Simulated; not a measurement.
# Si: one atom moved over a plane, part 2 of 2

The task, for Si: map the energy of atom 1 (Si) over a plane.

DFT LDA, scalar-relativistic, plane waves, PAW. Earlier steps stand in the parts before.

## Step 6: Point p = -0.450, q = -0.225

The input, input.yaml:

```yaml
crystal:
  lattice:
    - [-2.3713723045, 2.3713723045, 1.3292653899]
    - [2.3713723045, -2.3713723045, 1.3292653899]
    - [2.3713723045, 2.3713723045, -1.3292653899]
  atoms:
    - { symbol: Si, position: [0.2025591153, 0.6551182307, 0.357677346] }
    - { symbol: Si, position: [0.5, 0.5, 0.0] }
basis:
  ecutwfc: 420
kpoints:
  mp_grid: { grid: [20, 20, 20] }
hamiltonian:
  xc: lda
scf:
  occupations: { method: gaussian, width: 0.15 }
output:
  forces: true
  stress: true
  eigenvalues: true
  write_density: true
  write_potential: true
  elf: true
  volumetric_format: npy
```

Started as:

```console
$ dft run input.yaml --threads 1 --pin off --max-ram 2560MiB --backend cpu --events-out ev --progress --plain --runs-dir out
```

The log of the run:

```text
Warning: RAYON_NUM_THREADS=1 ignored (pool sized by the plan → 1); use --threads N
Engine: dft, x86_64-unknown-linux-gnu
Pseudopotentials: kind: paw
Pseudopotential: Si, paw, valence charge 4, recommended cutoff 420 eV (normal), Si.paw
Functional definition: SPW92
  exchange = slater_x
  correlation = pw_c
Crystal: 2 atoms, lattice volume = 29.900 Å³
Basis set: ecut = 420 eV, 581 PW (Γ)
Bands: 8, of which v1, the nominal top of the filled ones, is band 4 counted from 1 (3 counted from 0)
Symmetry: 2 space group operations
Space group: P-1 (ITA 2), of the structure as read, at distance tolerance 3.1e-5 Å
k-points: 4004 of 8000
Non-local potential: Si, projectors of the file, l = 0: 2, l = 1: 2, l = 2: 2
PAW form: soft (Blöchl's): semilocal exchange-correlation on the pseudo side does not see the compensation charge
PAW frozen core: Si, regenerated for the run's functional, and the local potential with it (the file was generated under x = pbe(κ = 0.804, μ = 0.2195149727645171), c = pbe(β = 0.06672455060314922))
PAW one-centre angular grid: Si, 110 points (default); XC on 64 Gauss nodes
Initial density: superposition of atomic densities (neutral atoms: chi_scale 0, normalization atom), corrected by the library's trained network
Initial wavefunctions: pseudopotential atomic-orbital guess
Functional: x = slater, c = lda
SCF iter   1: F=—  HF=-1215.915325 eV  |F-HF|=—  |Δ(HF+E_count)|=         —  Δρ=4.99e-3  dr2=6.22e-3  ethr=1.77e-3  ⟨swp⟩=5.1  Hψ=263017  notcnv=0
preconditioner: auto → none  [metal: Δε(μ)=0.001 eV  Ē_g=10.255 eV  σ=0.150 eV  W_gap=0.00  n_scr=4 (ndim 8)  ℏωp=19.2 eV  f_vac=0.000  D(μ)=0.78/eV (n_scr^D=4)  sad-step TF]
SCF iter   2: F=—  HF=-1215.913729 eV  |F-HF|=—  |Δ(HF+E_count)|=   1.60e-3  Δρ=2.88e-3  dr2=2.21e-3  ethr=7.77e-5  ⟨swp⟩=1.0  Hψ=64066  notcnv=0
SCF iter   3: F=—  HF=-1215.912844 eV  |F-HF|=—  |Δ(HF+E_count)|=   8.84e-4  Δρ=4.71e-4  dr2=1.15e-4  ethr=2.76e-5  ⟨swp⟩=2.2  Hψ=47975  notcnv=0
SCF iter   4: F=—  HF=-1215.912801 eV  |F-HF|=—  |Δ(HF+E_count)|=   4.32e-5  Δρ=1.23e-4  dr2=3.55e-6  ethr=1.44e-6  ⟨swp⟩=2.1  Hψ=44578  notcnv=0
SCF iter   5: F=—  HF=-1215.912799 eV  |F-HF|=—  |Δ(HF+E_count)|=   1.52e-6  Δρ=3.97e-5  dr2=6.37e-7  ethr=4.44e-8  ⟨swp⟩=2.2  Hψ=47274  notcnv=0
SCF iter   6: F=-1215.912799 eV  HF=-1215.912799 eV  |F-HF|=6.49e-8  |Δ(HF+E_count)|=   2.23e-7  Δρ=1.45e-5  dr2=8.79e-8  ethr=1.25e-9  ⟨swp⟩=6.5  Hψ=176932  notcnv=0
SCF 1 converged in 6 iterations: F = -1215.912799 eV  dr2 = 8.79e-8
SCF converged after 6 iterations
Free energy (F): -1215.912799 eV
Harris-Foulkes:  -1215.912799 eV  (|F-HF|=6.49e-8)
Internal energy: -1215.904030 eV  (E = F + TS)
E sigma→0 (E₀):  -1215.908414 eV
Entropy (-TS):   -0.008769 eV (-4.385 meV/atom)
Fermi energy:    9.730882 eV
--- Per-component energies (eV) ---
  E_band       = 32.075795
  E_kinetic    = 85.905866
  E_local      = -17.272109  (includes V_loc(G=0)·N_el)
  E_nonlocal   = 55.348992
  E_hartree    = 5.662985
  E_xc         = -112.388281
  E_vxc        = -97.719754  (∫ρ·V_xc dr)
  E_paw        = -972.074773  (= ΣΔE_a)
  E_vpaw       = -5.512403  (= ΣTr[D̂ρ^β])
  E_aug_tail   = 0.000012  (compensation charges beyond the density's cutoff)
  E_ewald      = -261.255383
  E_core_change = 0.168661  (= ΣΔE_core)
  E_smearing   = -0.008769  (= −TS)
  E_closure    = -0.000000  (closes the sum)
  Σ components = -1215.912799   (vs F -1215.912799, Δ=0.00e0)
--- Forces (eV/Å), atoms counted from 1 ---
  atom   1  Si     4.66223732     0.95576422    -1.35807483
  atom   2  Si    -4.66223732    -0.95576422     1.35807483
  max |Σ_I F_I| component: 0.00e0 eV/Å
--- Stress (GPa, compression-positive) ---
       39.229381      -4.382810     -12.434044
       -4.382811       1.681992       2.964042
      -12.434045       2.964042       4.782484
  P = ⅓ Tr σ = 15.2313 GPa (152.313 kbar)
--- Band table (eV; the first three rows and the last of 4004) ---
  k-point 0: bands = ["-4.4852", "6.6478", "7.8644", "7.8687", "10.3040", "17.3435", "17.8854", "18.9708"]
  k-point 1: bands = ["-4.4569", "6.6207", "6.9910", "8.6092", "10.5478", "17.0779", "17.8723", "18.7522"]
  k-point 2: bands = ["-4.3725", "5.9099", "6.7893", "9.0689", "11.2435", "16.4817", "17.7682", "18.4801"]
  k-point 4003: bands = ["-0.1199", "0.9940", "3.3801", "4.2343", "14.7310", "14.7524", "22.7305", "22.8774"]
```

Run time: 3 min. Hardware: 1 thread of Intel Xeon at 2.50GHz (Skylake/Cascade Lake), shared host; peak memory 1.3 GiB.

Density in a lattice plane of the grid's cell (edges 3.61 and 3.61 Å, at 0.500 of the third edge), which holds Si.

Values in e/Å³, 12 rows by 12 columns:
```
0.15 0.18 0.27 0.37 0.36 0.22 0.17 0.26 0.37 0.33 0.23 0.16
0.11 0.14 0.21 0.31 0.38 0.37 0.35 0.36 0.32 0.23 0.15 0.11
0.11 0.15 0.21 0.29 0.35 0.38 0.35 0.30 0.22 0.16 0.11 0.10
0.16 0.21 0.26 0.29 0.30 0.28 0.24 0.19 0.14 0.12 0.11 0.13
0.26 0.31 0.34 0.32 0.28 0.21 0.16 0.12 0.11 0.11 0.14 0.19
0.35 0.37 0.38 0.36 0.29 0.21 0.14 0.11 0.11 0.14 0.21 0.29
0.35 0.29 0.31 0.37 0.34 0.25 0.18 0.14 0.16 0.21 0.30 0.38
0.29 0.19 0.27 0.45 0.46 0.36 0.27 0.23 0.25 0.32 0.42 0.43
0.32 0.26 0.41 0.62 0.63 0.51 0.40 0.35 0.39 0.45 0.51 0.48
0.39 0.41 0.57 0.72 0.73 0.57 0.38 0.37 0.48 0.54 0.53 0.49
0.35 0.40 0.52 0.65 0.63 0.36 0.17 0.24 0.46 0.53 0.46 0.39
0.23 0.28 0.38 0.50 0.42 0.17 0.06 0.16 0.39 0.44 0.34 0.26
```
Columns run along the first of these edges and rows up along the second, over one cell in 12 and 12 even steps from the bottom left corner. Atoms in the plane (fractional): Si at (0.50, 0.00).

ELF in the same plane.

Values, 12 rows by 12 columns:
```
0.21 0.32 0.52 0.62 0.48 0.36 0.40 0.39 0.59 0.68 0.52 0.30
0.12 0.23 0.44 0.63 0.68 0.63 0.59 0.61 0.66 0.54 0.30 0.15
0.17 0.31 0.51 0.70 0.80 0.81 0.77 0.70 0.56 0.34 0.17 0.12
0.38 0.54 0.67 0.74 0.76 0.73 0.64 0.49 0.31 0.18 0.15 0.23
0.63 0.73 0.78 0.77 0.68 0.53 0.36 0.21 0.14 0.15 0.27 0.46
0.66 0.65 0.68 0.69 0.60 0.42 0.23 0.13 0.14 0.26 0.47 0.63
0.49 0.38 0.40 0.52 0.58 0.47 0.29 0.20 0.27 0.46 0.65 0.66
0.36 0.25 0.32 0.60 0.74 0.67 0.49 0.39 0.51 0.69 0.78 0.66
0.36 0.26 0.51 0.81 0.88 0.80 0.59 0.52 0.71 0.84 0.86 0.72
0.48 0.47 0.76 0.90 0.90 0.75 0.42 0.43 0.76 0.89 0.89 0.77
0.53 0.60 0.81 0.88 0.80 0.48 0.28 0.34 0.69 0.87 0.85 0.72
0.40 0.51 0.71 0.77 0.55 0.32 0.50 0.37 0.58 0.79 0.73 0.54
```
Columns run along the first of these edges and rows up along the second, over one cell in 12 and 12 even steps from the bottom left corner. Atoms in the plane (fractional): Si at (0.50, 0.00).

Both are smooth fields of the valence electrons: close to the nuclei they are not physical.

Maxima of ELF outside the ion cores: 0.93 on the Si–Si line, 1.0 Å from Si; 0.79 in the shell around Si, 0.9 Å from Si.

## Step 7: Point p = -0.225, q = 0.000

Edit input.yaml of step 6 so:

```diff
@@ -6,3 +6,3 @@
   atoms:
-    - { symbol: Si, position: [0.2025591153, 0.6551182307, 0.357677346] }
+    - { symbol: Si, position: [0.25, 0.7025591153, 0.4525591153] }
     - { symbol: Si, position: [0.5, 0.5, 0.0] }
@@ -20,5 +20 @@
   eigenvalues: true
-  write_density: true
-  write_potential: true
-  elf: true
-  volumetric_format: npy
```

Started as:

```console
$ dft run input.yaml --threads 1 --pin off --max-ram 2560MiB --backend cpu --events-out ev --progress --plain --runs-dir out
```

The log of the run:

```text
[... 27 lines left out ...]
SCF 1 converged in 6 iterations: F = -1216.717191 eV  dr2 = 5.80e-9
SCF converged after 6 iterations
Free energy (F): -1216.717191 eV
Harris-Foulkes:  -1216.717191 eV  (|F-HF|=4.28e-9)
Internal energy: -1216.709948 eV  (E = F + TS)
E sigma→0 (E₀):  -1216.713569 eV
Entropy (-TS):   -0.007243 eV (-3.621 meV/atom)
Fermi energy:    9.726705 eV
--- Per-component energies (eV) ---
  E_band       = 33.577238
  E_kinetic    = 83.702751
  E_local      = -8.083962  (includes V_loc(G=0)·N_el)
  E_nonlocal   = 53.748539
  E_hartree    = 3.122529
  E_xc         = -111.602491
  E_vxc        = -96.794338  (∫ρ·V_xc dr)
  E_paw        = -971.730385  (= ΣΔE_a)
  E_vpaw       = -5.240747  (= ΣTr[D̂ρ^β])
  E_aug_tail   = 0.000012  (compensation charges beyond the density's cutoff)
  E_ewald      = -266.035601
  E_core_change = 0.168661  (= ΣΔE_core)
  E_smearing   = -0.007243  (= −TS)
  E_closure    = -0.000000  (closes the sum)
  Σ components = -1216.717191   (vs F -1216.717191, Δ=0.00e0)
--- Forces (eV/Å), atoms counted from 1 ---
  atom   1  Si     1.63057009     0.00000000    -0.37740677
  atom   2  Si    -1.63057009     0.00000000     0.37740677
  max |Σ_I F_I| component: 0.00e0 eV/Å
--- Stress (GPa, compression-positive) ---
       10.537102       0.000000      -3.340841
        0.000000      -2.623988       0.000000
       -3.340841       0.000000      -0.854813
  P = ⅓ Tr σ = 2.3528 GPa (23.528 kbar)
--- Band table (eV; the first three rows and the last of 2112) ---
  k-point 0: bands = ["-4.2041", "7.2092", "7.3772", "7.9251", "11.0858", "17.2956", "18.4666", "18.9275"]
  k-point 1: bands = ["-4.1727", "6.6246", "7.3250", "8.4433", "11.3075", "16.9432", "18.4497", "18.7098"]
  k-point 2: bands = ["-4.0785", "5.6785", "7.4035", "8.9769", "11.9475", "16.2265", "18.1417", "18.3697"]
  k-point 2111: bands = ["0.8913", "1.5158", "2.8974", "3.4239", "15.1212", "15.1252", "22.8667", "22.9060"]
```

Run time: 64 s. Hardware: 1 thread of Intel Xeon at 2.50GHz (Skylake/Cascade Lake), shared host; peak memory 0.84 GiB.

## Step 8: At p = -0.225, q = -0.225

Edit input.yaml of step 7 so:

```diff
@@ -6,3 +6,3 @@
   atoms:
-    - { symbol: Si, position: [0.25, 0.7025591153, 0.4525591153] }
+    - { symbol: Si, position: [0.2025591153, 0.7025591153, 0.4051182307] }
     - { symbol: Si, position: [0.5, 0.5, 0.0] }
```

Started as:

```console
$ dft run input.yaml --threads 1 --pin off --max-ram 2560MiB --backend cpu --events-out ev --progress --plain --runs-dir out
```

The log of the run:

```text
Warning: RAYON_NUM_THREADS=1 ignored (pool sized by the plan → 1); use --threads N
[... 6 set-up lines as earlier in the session ...]
Crystal: 2 atoms, lattice volume = 29.900 Å³
Basis set: ecut = 420 eV, 581 PW (Γ)
Bands: 8, of which v1, the nominal top of the filled ones, is band 4 counted from 1 (3 counted from 0)
[... 2 set-up lines as earlier in the session ...]
k-points: 2112 of 8000
[... 7 set-up lines as earlier in the session ...]
SCF iter   1: F=—  HF=-1216.562763 eV  |F-HF|=—  |Δ(HF+E_count)|=         —  Δρ=4.84e-3  dr2=5.73e-3  ethr=1.77e-3  ⟨swp⟩=5.0  Hψ=136619  notcnv=0
preconditioner: auto → none  [metal: Δε(μ)=0.001 eV  Ē_g=10.205 eV  σ=0.150 eV  W_gap=0.01  n_scr=4 (ndim 8)  ℏωp=19.2 eV  f_vac=0.000  D(μ)=0.70/eV (n_scr^D=4)  sad-step TF]
SCF iter   2: F=—  HF=-1216.561160 eV  |F-HF|=—  |Δ(HF+E_count)|=   1.60e-3  Δρ=2.82e-3  dr2=2.04e-3  ethr=7.17e-5  ⟨swp⟩=1.0  Hψ=33793  notcnv=0
SCF iter   3: F=—  HF=-1216.560303 eV  |F-HF|=—  |Δ(HF+E_count)|=   8.57e-4  Δρ=3.41e-4  dr2=6.70e-5  ethr=2.55e-5  ⟨swp⟩=2.0  Hψ=25144  notcnv=0
SCF iter   4: F=—  HF=-1216.560278 eV  |F-HF|=—  |Δ(HF+E_count)|=   2.57e-5  Δρ=7.30e-5  dr2=9.30e-7  ethr=8.38e-7  ⟨swp⟩=2.2  Hψ=23551  notcnv=0
SCF iter   5: F=—  HF=-1216.560277 eV  |F-HF|=—  |Δ(HF+E_count)|=   9.91e-7  Δρ=2.24e-5  dr2=2.71e-7  ethr=1.16e-8  ⟨swp⟩=2.0  Hψ=25138  notcnv=0
SCF iter   6: F=-1216.560277 eV  HF=-1216.560277 eV  |F-HF|=3.32e-9  |Δ(HF+E_count)|=   1.05e-7  Δρ=2.84e-6  dr2=4.42e-9  ethr=1.25e-9  ⟨swp⟩=4.9  Hψ=69223  notcnv=0
SCF 1 converged in 6 iterations: F = -1216.560277 eV  dr2 = 4.42e-9
SCF converged after 6 iterations
Free energy (F): -1216.560277 eV
Harris-Foulkes:  -1216.560277 eV  (|F-HF|=3.32e-9)
Internal energy: -1216.552352 eV  (E = F + TS)
E sigma→0 (E₀):  -1216.556314 eV
Entropy (-TS):   -0.007925 eV (-3.962 meV/atom)
Fermi energy:    9.742907 eV
--- Per-component energies (eV) ---
  E_band       = 33.189307
  E_kinetic    = 84.234504
  E_local      = -10.328330  (includes V_loc(G=0)·N_el)
  E_nonlocal   = 54.106509
  E_hartree    = 3.750170
  E_xc         = -111.792374
  E_vxc        = -97.019455  (∫ρ·V_xc dr)
  E_paw        = -971.810339  (= ΣΔE_a)
  E_vpaw       = -5.304159  (= ΣTr[D̂ρ^β])
  E_aug_tail   = 0.000012  (compensation charges beyond the density's cutoff)
  E_ewald      = -264.881164
  E_core_change = 0.168661  (= ΣΔE_core)
  E_smearing   = -0.007925  (= −TS)
  E_closure    = -0.000000  (closes the sum)
  Σ components = -1216.560277   (vs F -1216.560277, Δ=0.00e0)
--- Forces (eV/Å), atoms counted from 1 ---
  atom   1  Si     1.51536256     1.51536256     0.00000000
  atom   2  Si    -1.51536256    -1.51536256     0.00000000
  max |Σ_I F_I| component: 2.22e-16 eV/Å
--- Stress (GPa, compression-positive) ---
        7.681263      -1.043968      -3.055557
       -1.043968       7.681263       3.055557
       -3.055557       3.055557       0.420541
  P = ⅓ Tr σ = 5.2610 GPa (52.610 kbar)
--- Band table (eV; the first three rows and the last of 2112) ---
  k-point 0: bands = ["-4.2761", "6.9805", "7.5717", "7.9143", "10.8806", "17.3571", "18.2272", "18.9961"]
  k-point 1: bands = ["-4.2459", "6.7981", "7.0058", "8.5378", "11.1002", "16.9748", "18.2998", "19.0239"]
  k-point 2: bands = ["-4.1556", "5.8274", "7.0812", "9.0762", "11.7347", "16.2496", "18.2843", "18.4608"]
  k-point 2111: bands = ["0.9148", "0.9148", "3.4176", "3.4176", "15.0300", "15.0300", "22.8900", "22.8900"]
```

Run time: 68 s. Hardware: 1 thread of Intel Xeon at 2.50GHz (Skylake/Cascade Lake), shared host; peak memory 0.84 GiB.

## Step 9: Results of the scan

Energy above the undisturbed cell in eV/cell; points alike by symmetry are filled in, and a dash was not computed:

```
 p \ q  -0.450  -0.225  0.000  0.225  0.450
-0.450   1.399   0.969  0.873  0.969  1.399
-0.225   0.969   0.322  0.165  0.322  0.969
 0.000   0.873   0.165  0.000  0.165  0.873
 0.225   0.969   0.322  0.165  0.322  0.969
 0.450   1.399   0.969  0.873  0.969  1.399
```

Pressure in GPa:

```csv
p \ q,-0.450,-0.225,0.000,0.225,0.450
-0.450,22.1,15.2,13.4,15.2,22.1
-0.225,15.2,5.3,2.4,5.3,15.2
0.000,13.4,2.4,-0.8,2.4,13.4
0.225,15.2,5.3,2.4,5.3,15.2
0.450,22.1,15.2,13.4,15.2,22.1
```

## Step 10: Summary of results

What follows sums up all 2 parts.

| quantity | value |
| --- | --- |
| highest point | 1.399 eV/cell at (p, q) = (-0.450, -0.450) |
| lowest point away from the origin | 0.165 eV/cell at (-0.225, 0.000) |

**Reading.** No computed point lies below the origin. Read as harmonic, the points at ±0.225 Å give force constants of 6.51 eV/Å² along p and 6.51 eV/Å² along q, so the site is nearly isotropic in this plane.
